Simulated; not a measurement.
## CoIr: the effect of functional

The system is CoIr.

```
Ir Co
1.0
     1.34164    0.77459    4.21958
    -1.34164    0.77459    4.21958
     0.00000   -1.54919    4.21958
Ir Co
1 1
Direct
  0.50000 0.50000 0.50000
  0.00000 0.00000 0.00000
```

The cell comes from a database or a generator and needn't be the stable form of this composition.

The cell isn't the ideal one: volume scaled by 1.04.

Alike in all runs:

```yaml
Program: an electronic-structure code
Task: single point
Potentials_or_basis: built-in PAW
k_mesh: 12 × 12 × 12
Occupations: fermi-dirac, width 0.05 eV
Spin: collinear spin, ferromagnetic start
Starting_moments: "[0.6, 2.0] μB"
```

```csv
functional,cutoff,pressure (GPa),moment (μB)
LDA,420 eV (not typed: the program's choice for these potentials),-21.4,1.58
PBEsol,420 eV (not typed: the program's choice for these potentials),-14.4,1.74
r2SCAN,500 eV (not typed: the program's choice for these potentials),?,?
```

**Question.** What does the run with functional r2SCAN give?

**Answer.** Pressure -3.3 GPa; moment 2.78 μB.

Caveats: the PAW data sets come from PBE, with cores solved anew for the run's functional, which leaves a small shift of forces and pressure; the magnetic or orbital state may not be the lowest (some runs).

Runs at the PBE level aren't shown here.

Wall time of the runs with 2 atoms in the input: PBEsol single point, 19 s; LDA single point, 20 s; r2SCAN single point, 86 s. They ran on one thread of Intel Xeon at 2.3 GHz. Launch command: `dft run input.yaml --threads 1 --pin off --max-ram 3584MiB --backend cpu --events-out ev --progress --plain --runs-dir out`. This isn't a like-for-like benchmark. The hosts were shared with other jobs. The program was a development build.
